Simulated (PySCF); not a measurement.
**GaH3 (SMILES [H][Ga]([H])[H]) at r2SCAN/LANL2DZ (core potential)**

Aim: the vertical singlet–triplet gap of GaH3 at r2SCAN/LANL2DZ (core potential), from 2 runs. The job is set up through a Python script.

The calculation is run with PySCF 2.14.0.

9 further runs of the same task are left out: 9 set aside as unsound or not needed.

## (1) Starting point

GaH3: 4 atoms, total charge 0, spin state singlet. SMILES: `[H][Ga]([H])[H]`. The shape comes from GFN2-xTB, which is rough for such elements, and wasn't checked as a minimum.

Bond lengths: Ga1–H2 1.567 Å, Ga1–H3 1.567 Å, Ga1–H4 1.566 Å. Angles: H2–Ga1–H3 120.0°, H2–Ga1–H4 120.0°, H3–Ga1–H4 120.0°.

## (2) The energy at r2SCAN/LANL2DZ (core potential)

Contents of start.xyz:

```xyz
4
GaH3
Ga    -0.000160     0.000060     0.001280
H      1.566090    -0.029140     0.013370
H     -0.757820     1.371010    -0.018620
H     -0.808110    -1.341930     0.003970
```

Contents of run.py:

```python
from pyscf import gto, dft

molecule = gto.Mole()
molecule.atom = 'start.xyz'
molecule.max_memory = 1860
molecule.verbose = 4
molecule.basis = 'lanl2dz'
molecule.ecp = {'Ga': 'lanl2dz'}
molecule.build()

mf = dft.RKS(molecule)
mf.xc = 'r2scan'
mf.grids.level = 5
mf.conv_tol = 1e-10
mf.kernel()
if not mf.converged:
    mf = mf.newton().run(mf.mo_coeff, mf.mo_occ)

e_final = mf.e_tot
print('E = %.10f Eh' % e_final)
```

On the command line:

```sh
$ OMP_NUM_THREADS=1 python run.py
```

The log of the run:

```text
PySCF version 2.14.0

[INPUT] num. atoms = 4
[INPUT] num. electrons = 6
[INPUT] charge = 0
[INPUT] spin (= nelec alpha-beta = 2S) = 0
[INPUT] symmetry False subgroup None
[INPUT] Mole.unit = angstrom
[INPUT] Symbol           X                Y                Z      unit          X                Y                Z       unit  Magmom
[INPUT]  1 Ga    -0.000160000000   0.000060000000   0.001280000000 AA   -0.000302356180   0.000113383567   0.002418849439 Bohr   0.0
[INPUT]  2 H      1.566090000000  -0.029140000000   0.013370000000 AA    2.959481186420  -0.055066619270   0.025265638285 Bohr   0.0
[INPUT]  3 H     -0.757820000000   1.371010000000  -0.018620000000 AA   -1.432072251718   2.590833414040  -0.035186700439 Bohr   0.0
[INPUT]  4 H     -0.808110000000  -1.341930000000   0.003970000000 AA   -1.527106578522  -2.535880178338   0.007502212715 Bohr   0.0

nuclear repulsion = 3.62536804124146
number of shells = 10
number of NR pGTOs = 24
number of NR cGTOs = 14
basis = lanl2dz
ecp = {'Ga': 'lanl2dz'}

******** <class 'pyscf.dft.rks.RKS'> ********
method = RKS
initial guess = minao
damping factor = 0
level_shift factor = 0
DIIS = <class 'pyscf.scf.diis.CDIIS'>
diis_start_cycle = 1
diis_space = 8
diis_damp = 0
SCF conv_tol = 1e-10
SCF conv_tol_grad = None
SCF max_cycles = 50
direct_scf = True
direct_scf_tol = 1e-13
XC library pyscf.dft.libxc version 7.0.0
    S. Lehtola, C. Steigemann, M. J.T. Oliveira, and M. A.L. Marques.,  SoftwareX 7, 1–5 (2018)
XC functionals = r2scan
    J. W. Furness, A. D. Kaplan, J. Ning, J. P. Perdew, and J. Sun.,  J. Phys. Chem. Lett. 11, 8208-8215 (2020)
    J. W. Furness, A. D. Kaplan, J. Ning, J. P. Perdew, and J. Sun.,  J. Phys. Chem. Lett. 11, 9248-9248 (2020)
    J. W. Furness, A. D. Kaplan, J. Ning, J. P. Perdew, and J. Sun.,  J. Phys. Chem. Lett. 11, 8208-8215 (2020)
    J. W. Furness, A. D. Kaplan, J. Ning, J. P. Perdew, and J. Sun.,  J. Phys. Chem. Lett. 11, 9248-9248 (2020)
radial grids:
    Treutler-Ahlrichs [JCP 102, 346 (1995); DOI:10.1063/1.469408] (M4) radial grids

becke partition: Becke, JCP 88, 2547 (1988); DOI:10.1063/1.454033
pruning grids: <function nwchem_prune>
grids dens level: 5
symmetrized grids: False
atomic radii adjust function: <function treutler_atomic_radii_adjust>
small_rho_cutoff = 0
Set gradient conv threshold to 1e-05
Initial guess from minao.
tot grids = 115896
init E= 6.38485774185001
  HOMO = -0.24414671569069  LUMO = 0.00429597021779715  gap/eV = 6.76047
cycle= 1 E= -3.75327817176543  delta_E= -10.1  |g|= 0.287  |ddm|= 2.18
  HOMO = -0.288089990727392  LUMO = -0.105612995929535  gap/eV = 4.96545
cycle= 2 E= -3.79506482157154  delta_E= -0.0418  |g|= 0.14  |ddm|= 0.852
  HOMO = -0.286694447555946  LUMO = -0.0816483814200969  gap/eV = 5.57959
cycle= 3 E= -3.80600922876784  delta_E= -0.0109  |g|= 0.00191  |ddm|= 0.257
  HOMO = -0.285877959559408  LUMO = -0.0818060496296049  gap/eV = 5.55308
cycle= 4 E= -3.80601158961801  delta_E= -2.36e-06  |g|= 0.000285  |ddm|= 0.00477
  HOMO = -0.286128559044814  LUMO = -0.0819860252515634  gap/eV = 5.55500
cycle= 5 E= -3.80601162026621  delta_E= -3.06e-08  |g|= 2.84e-05  |ddm|= 0.000352
  HOMO = -0.286126126685372  LUMO = -0.0819799722161906  gap/eV = 5.55510
cycle= 6 E= -3.80601162065803  delta_E= -3.92e-10  |g|= 4.35e-06  |ddm|= 4.96e-05
  HOMO = -0.286127177584442  LUMO = -0.0819800088832626  gap/eV = 5.55513
cycle= 7 E= -3.80601162066899  delta_E= -1.1e-11  |g|= 7.14e-07  |ddm|= 9.84e-06
  HOMO = -0.286127052589743  LUMO = -0.0819800486195554  gap/eV = 5.55512
Extra cycle  E= -3.80601162066915  delta_E= -1.55e-13  |g|= 5.07e-07  |ddm|= 2.39e-06
converged SCF energy = -3.80601162066915
E = -3.8060116207 Eh
```

It took 1.9 s on 1 thread of Arm Neoverse V1, shared host; peak memory 0.16 GiB.

## (3) The triplet at the same level

Contents of input.py:

```python
from pyscf import gto, dft

mol = gto.M(
    atom='Ga -0.000160 0.000060 0.001280; H 1.566090 -0.029140 0.013370; H -0.757820 1.371010 -0.018620; H -0.808110 -1.341930 0.003970',
    verbose=3,
    spin=2,
    max_memory=1860,
    basis='lanl2dz',
    ecp={'Ga': 'lanl2dz'},
    charge=0,
)

ks = dft.UKS(mol, xc='r2scan')
ks.grids.level = 5
ks.conv_tol = 1e-10
ks.kernel()
if not ks.converged:
    ks = ks.newton().run(ks.mo_coeff, ks.mo_occ)

etot = ks.e_tot
print('Final energy', etot)
```

On the command line:

```sh
$ OMP_NUM_THREADS=1 python input.py
```

The log of the run:

```text
WARN: HOMO 0.00429597021779704 >= LUMO -0.244146715690689

WARN: HOMO -0.176759178685376 >= LUMO -0.297025727666826

WARN: HOMO -0.154222117264309 >= LUMO -0.297178167489983

WARN: HOMO -0.137500582813855 >= LUMO -0.287581893293062

WARN: HOMO -0.136116632882847 >= LUMO -0.290237704667381

WARN: HOMO -0.137199692098737 >= LUMO -0.292864692987708

WARN: HOMO -0.136311336810071 >= LUMO -0.294094209564979

WARN: HOMO -0.136084023910496 >= LUMO -0.292271260315143

WARN: HOMO -0.136075872851406 >= LUMO -0.292626238052841

WARN: HOMO -0.136737699195595 >= LUMO -0.291670650921319

WARN: HOMO -0.13629633106115 >= LUMO -0.292472339827802

WARN: HOMO -0.136569414104355 >= LUMO -0.294128768944825

WARN: HOMO -0.13677243333067 >= LUMO -0.291597330868613

WARN: HOMO -0.136521667924598 >= LUMO -0.292202355012811

WARN: HOMO -0.136541180294974 >= LUMO -0.29214905083674

WARN: HOMO -0.136533969848277 >= LUMO -0.292233800654783

WARN: HOMO -0.136519224363885 >= LUMO -0.292218229801909

WARN: HOMO -0.136525775582476 >= LUMO -0.2922203224731

WARN: HOMO -0.136525219249581 >= LUMO -0.292219899562428

WARN: HOMO -0.136525102028968 >= LUMO -0.292219389540976

WARN: HOMO -0.136525111833193 >= LUMO -0.292219409208894

WARN: HOMO -0.136525110059011 >= LUMO -0.292219410700273

converged SCF energy = -3.63236107696912  <S^2> = 2.0054436  2S+1 = 3.0036269
Final energy -3.6323610769691186
```

Wall time 6.3 s (1 thread of Arm Neoverse V1, shared host); peak memory 0.18 GiB.

## (4) Outcome

Level: r2SCAN/LANL2DZ (core potential).

| quantity | value |
| --- | --- |
| singlet: total energy | -3.80601 Eh |
| singlet: dipole moment | 0.01 D |
| singlet: HOMO energy | -7.79 eV |
| singlet: LUMO energy | -2.23 eV |
| singlet: HOMO–LUMO gap | 5.56 eV |
| triplet: total energy | -3.63236 Eh |
| triplet: dipole moment | 1.22 D |
| triplet: HOMO energy (highest over α and β) | -3.72 eV |
| triplet: ⟨S²⟩ | 2.005 |
| vertical energy of the triplet above the singlet | 4.725 eV |

**Reading.** At this shape the triplet lies 4.73 eV (109 kcal/mol) above the singlet. Mulliken charges (singlet) run from -0.11 on H2 to +0.33 on Ga1; they depend strongly on the basis. Mulliken charges (triplet) run from -0.10 on Ga1 to +0.12 on H2; they depend strongly on the basis.
